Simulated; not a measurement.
# LaZn: stress in a strained cell, part 2 of 2

Aim: deform LaZn (equal xx and yy strain of -1 %) and compute stress, forces and field gradients with LAPW, PAW and all-electron datasets made for the crystal.

DFT LDA; a database cell (COD). «Crystal datasets» are all-electron PAW datasets made for this crystal. The steps go on from the part before.

### 5 Datasets made for this crystal

input.yaml reads:

```yaml
crystal:
  lattice:
    - [3.7125, 0.0, 0.0]
    - [0.0, 3.7125, 0.0]
    - [0.0, 0.0, 3.75]
  atoms:
    - { symbol: La, position: [0.5, 0.5, 0.5] }
    - { symbol: Zn, position: [0.0, 0.0, 0.0] }
kpoints:
  mp_grid: { grid: [9, 9, 9] }
scf:
  occupations: { method: fermi_dirac, width: 0.05 }
hamiltonian:
  xc: lda
  pseudopotentials: { kind: all_electron, datasets: crystal }
output:
  forces: true
  stress: true
  eigenvalues: true
  efg: { contact_densities: true }
```

The run is started by

```console
$ dft run input.yaml --threads 1 --pin off --max-ram 3072MiB --backend cpu --events-out ev --progress --plain --runs-dir out
```

Log:

```text
hamiltonian.pseudopotentials.datasets: crystal makes datasets for this crystal and solves the spheres of its atoms anew in each pass: cutoff 260.0 eV, the density's 1040.0 eV; for an error of 0.50 meV an atom under PBE, 1.0 meV for the cell; an energy difference from a run of another recipe may be off by several times the error for the cell, under r2SCAN by more, where some 0.1 meV an atom stays at smaller errors; Zn in spheres of 1.376 Å, 12 of its electrons in bands; La in spheres of 1.376 Å, 11 of its electrons in bands
band count auto-derived: 24 (N_el = 23.0; filled up to band 12; 16 by the electrons, moments and atoms)
La: output.efg is read without spin–orbit coupling, which moves field gradients at and beside such atoms by some per cent and up to a factor of two; PAW files take it under magnetization.noncollinear and magnetization.spin_orbit
Engine: dft
Pseudopotentials: kind: all_electron
Pseudopotential: La, paw, valence charge 11, recommended cutoff 260 eV (normal), Koelling and Harmon's equation, gaussian nucleus
Pseudopotential: Zn, paw, valence charge 12, recommended cutoff 260 eV (normal), Koelling and Harmon's equation, gaussian nucleus
Functional definition: SPW92
  exchange = slater_x
  correlation = pw_c
Crystal: 2 atoms, lattice volume = 51.685 Å³
Basis set: ecut = 260 eV, 469 PW (Γ)
Bands: 24, of which v1, the nominal top of the filled ones, is band 12 counted from 1 (11 counted from 0)
Symmetry: 16 space group operations
Space group: P4/mmm (ITA 123), of the structure as read, at distance tolerance 3.7e-5 Å
k-points: 75 of 729
Non-local potential: La, projectors of the file, l = 0: 2, l = 1: 2, l = 2: 1, l = 3: 2
Non-local potential: Zn, projectors of the file, l = 0: 1, l = 1: 1, l = 2: 2
PAW form: soft (Blöchl's): semilocal exchange-correlation on the pseudo side does not see the compensation charge
PAW one-centre angular grid: La, 590 points (default); XC on its mesh's 1849 points in the sphere
PAW one-centre angular grid: Zn, 590 points (default); XC on its mesh's 1925 points in the sphere
Initial density: superposition of atomic densities (neutral atoms: chi_scale 0, normalization atom)
Initial wavefunctions: pseudopotential atomic-orbital guess
Functional: x = slater, c = lda
iter 1 solved again at ethr=2.54e-3 eV; its pass at ethr=1.00e-1 eV (dr2=5.84e-1 eV) is discarded
SCF iter   1: F=—  HF=-279735.517177 eV  |F-HF|=—  |Δ(HF+E_count)|=         —  Δρ=2.78e-2  dr2=5.83e-1  ethr=2.54e-3  ⟨swp⟩=2.5  Hψ=10484  notcnv=0
preconditioner: auto → Kerker (q_TF=auto, 2.384 Å⁻¹)  [metal: Δε(μ)=0.005 eV  Ē_g=10.390 eV  σ=0.050 eV  W_gap=0.03  n_scr=14 (ndim 8)  ℏωp=23.7 eV  f_vac=0.000  D(μ)=2.96/eV (n_scr^D=26)]
iter 2 solved again at ethr=2.17e-4 eV; its pass at ethr=2.54e-3 eV (dr2=4.98e-2 eV) is discarded
SCF iter   2: F=—  HF=-279735.350901 eV  |F-HF|=—  |Δ(HF+E_count)|=   1.66e-1  Δρ=7.70e-3  dr2=4.90e-2  ethr=2.17e-4  ⟨swp⟩=2.1  Hψ=8119  notcnv=0  defer=2
SCF iter   3: F=—  HF=-279735.310679 eV  |F-HF|=—  |Δ(HF+E_count)|=   4.02e-2  Δρ=8.64e-3  dr2=5.82e-2  ethr=2.13e-4  ⟨swp⟩=3.1  Hψ=3723  notcnv=0  defer=1
SCF iter   4: F=—  HF=-279735.289220 eV  |F-HF|=—  |Δ(HF+E_count)|=   2.15e-2  Δρ=2.18e-3  dr2=3.46e-3  ethr=2.13e-4  ⟨swp⟩=3.0  Hψ=3974  notcnv=0  defer=2
SCF iter   5: F=—  HF=-279735.289580 eV  |F-HF|=—  |Δ(HF+E_count)|=   3.60e-4  Δρ=7.26e-4  dr2=1.53e-4  ethr=1.51e-5  ⟨swp⟩=3.0  Hψ=3485  notcnv=0  defer=2
SCF iter   6: F=—  HF=-279735.289654 eV  |F-HF|=—  |Δ(HF+E_count)|=   7.32e-5  Δρ=3.06e-4  dr2=2.94e-5  ethr=6.67e-7  ⟨swp⟩=3.0  Hψ=4015  notcnv=0  defer=2
SCF iter   7: F=—  HF=-279735.289665 eV  |F-HF|=—  |Δ(HF+E_count)|=   1.16e-5  Δρ=6.07e-5  dr2=1.77e-6  ethr=1.28e-7  ⟨swp⟩=3.0  Hψ=2851  notcnv=0  defer=2
SCF iter   8: F=—  HF=-279735.289665 eV  |F-HF|=—  |Δ(HF+E_count)|=   4.59e-7  Δρ=1.65e-5  dr2=1.08e-7  ethr=7.71e-9  ⟨swp⟩=3.0  Hψ=3140  notcnv=0  defer=2
SCF iter   9: F=—  HF=-279735.289665 eV  |F-HF|=—  |Δ(HF+E_count)|=   1.66e-8  Δρ=5.28e-6  dr2=1.37e-8  ethr=4.68e-10  ⟨swp⟩=3.1  Hψ=2984  notcnv=0  defer=1
SCF iter  10: F=—  HF=-279735.289671 eV  |F-HF|=—  |Δ(HF+E_count)|=   6.36e-6  Δρ=1.00e-5  dr2=6.93e-9  ethr=5.96e-11  ⟨swp⟩=3.9  Hψ=3709  notcnv=0
SCF iter  11: F=—  HF=-279735.289671 eV  |F-HF|=—  |Δ(HF+E_count)|=   1.54e-7  Δρ=1.37e-5  dr2=1.38e-7  ethr=3.01e-11  ⟨swp⟩=4.4  Hψ=3871  notcnv=0
SCF iter  12: F=-279735.289671 eV  HF=-279735.289671 eV  |F-HF|=5.82e-11  |Δ(HF+E_count)|=   1.51e-7  Δρ=3.67e-7  dr2=6.07e-11  ethr=3.01e-11  ⟨swp⟩=4.2  Hψ=3827  notcnv=0
SCF 1 converged in 12 iterations: F = -279735.289671 eV  dr2 = 6.07e-11
  Residual-converged pass: ⟨swp⟩=3.1  Hψ=2950  notcnv=0  max |occ|·‖R‖ = 5.2e-6 eV (tolerance 5.3e-6 eV)  dr2=5.41e-11  dr2_onsite=2.69e-10  max |Δocc| = 9.6e-10
SCF converged after 12 iterations
Free energy (F): -279735.289671 eV
Harris-Foulkes:  -279735.289671 eV  (|F-HF|=5.82e-11)
Internal energy: -279735.266193 eV  (E = F + TS)
E sigma→0 (E₀):  -279735.277932 eV
Entropy (-TS):   -0.023478 eV (-11.739 meV/atom)
Past the cutoff: the bands carry plane waves up to 1.75 times it, of which those up to 1.5 times it add -0.000118 eV an atom, each by itself; the spheres take 0.000176 eV an atom off the energy for waves past 1.75 times it
By the cutoff:   a pressure is off by up to 0.005 GPa (1.2 times the spheres' own share and the shells' term, over an atom's volume, and 0.004 GPa: a bound that held against runs at twice the plane waves)
Past the cutoffs: a stress includes 0.0002 GPa for waves and charges beyond them, in addition to the slope of what the spheres take
In the spheres:  the bands' charges fall short by 2.7e-6 e at most (sound up to 1e-3)
Fermi energy:    13.737157 eV
--- Per-component energies (eV) ---
  The terms above E_closure are by the made datasets' own strengths, without shells solved beside the bands.
--- Forces (eV/Å), atoms counted from 1 ---
  atom   1  La     0.00000000     0.00000000     0.00000000
  atom   2  Zn     0.00000000     0.00000000     0.00000000
  max |Σ_I F_I| component: 4.93e-32 eV/Å
--- Stress (GPa, compression-positive) ---
       -3.084295       0.000000       0.000000
        0.000000      -3.084295       0.000000
        0.000000       0.000000      -3.351321
  P = ⅓ Tr σ = -3.1733 GPa (-31.733 kbar)
--- PAW observables at the nuclei: V_zz in 10²¹ V/m², potentials from the cell's mean, atoms counted from 1 ---
  atom   1  La V_zz =    -0.553477   η = 0.0000   by run symmetry: allowed
            electrostatic potential = -9871.622051 V   contact ρ = 2237978.513405 e/Å³
  atom   2  Zn V_zz =    -0.019031   η = 0.0000   by run symmetry: allowed
            electrostatic potential = -3943.710174 V   contact ρ = 165841.017902 e/Å³
--- Band table (eV; the first three rows and the last of 75) ---
  k-point 0: bands = ["-19.0513", "-2.3593", "-2.3260", "-2.3260", "6.6112", "6.6119", "6.7528", "6.7528", "6.7575", "7.6041", "13.3186", "13.3245", "15.3847", "15.4163", "15.4163", "15.5349", "15.5489", "15.5489", "15.7911", "18.4015", "18.4015"]
  k-point 1: bands = ["-19.0433", "-2.4693", "-2.3173", "-2.3173", "6.6168", "6.6345", "6.7535", "6.7535", "6.7588", "7.8071", "13.3629", "13.4158", "15.2726", "15.4020", "15.4020", "15.5124", "15.5565", "15.5565", "15.7851", "17.5590", "17.5590"]
  k-point 2: bands = ["-19.0229", "-2.7341", "-2.2952", "-2.2952", "6.6310", "6.6902", "6.7557", "6.7557", "6.7621", "8.3608", "13.3288", "13.4846", "15.1253", "15.3348", "15.3348", "15.4472", "15.5776", "15.5776", "15.7701", "16.6522", "16.6522"]
  k-point 74: bands = ["-18.8439", "-2.9408", "-2.9383", "-2.9020", "6.7409", "6.7552", "6.7557", "6.8657", "6.8699", "10.9804", "11.7053", "11.7222", "12.8622", "15.5591", "15.5623", "15.5704", "15.8268", "15.8376", "15.8430", "16.4630", "19.4364"]
```

Run time: 10 s. Hardware: 1 thread of Intel Xeon 6975P-C (Granite Rapids), shared host; peak memory 0.59 GiB.

In short: pressure -3.17 GPa; no gap; Vzz La1 -0.55 (η = 0.00), Zn2 -0.02 (η = 0.00) (10²¹ V/m²).

### 6 Side by side

Stress (GPa, compression positive):

```
          method     xx     yy     zz    yz    xz    xy
            LAPW  -3.08  -3.08  -3.35  0.00  0.00  0.00
             PAW  -3.10  -3.10  -3.37  0.00  0.00  0.00
crystal datasets  -3.08  -3.08  -3.35  0.00  0.00  0.00
```

```
          method  pressure (GPa)  Vzz La1 (10²¹ V/m²)  Vzz Zn2 (10²¹ V/m²)  SCF cycles, all passes
            LAPW           -3.17                    –                    –                      10
             PAW           -3.19                -0.55                -0.02                       7
crystal datasets           -3.17                -0.55                -0.02                      12
```

### 7 Summary of results

The summary covers parts 1 to 2.

| quantity | value |
| --- | --- |
| pressure | LAPW -3.17, PAW -3.19, crystal datasets -3.17 GPa |
| largest shear or deviatoric stress (LAPW) | 0.18 GPa |

What this shows: The largest part of the stress beyond the pressure is 0.18 GPa in size, in the zz component; the atoms are carried along and not relaxed. No run of the undeformed cell stands beside it, so the pressure holds what the given cell had before the change. PAW: stress within 0.02 GPa of LAPW. Crystal datasets: stress within 0.01 GPa of LAPW. Spin-orbit coupling is left out, though the cell holds La; in elements this heavy it can shift bands and gaps by tenths of an eV.
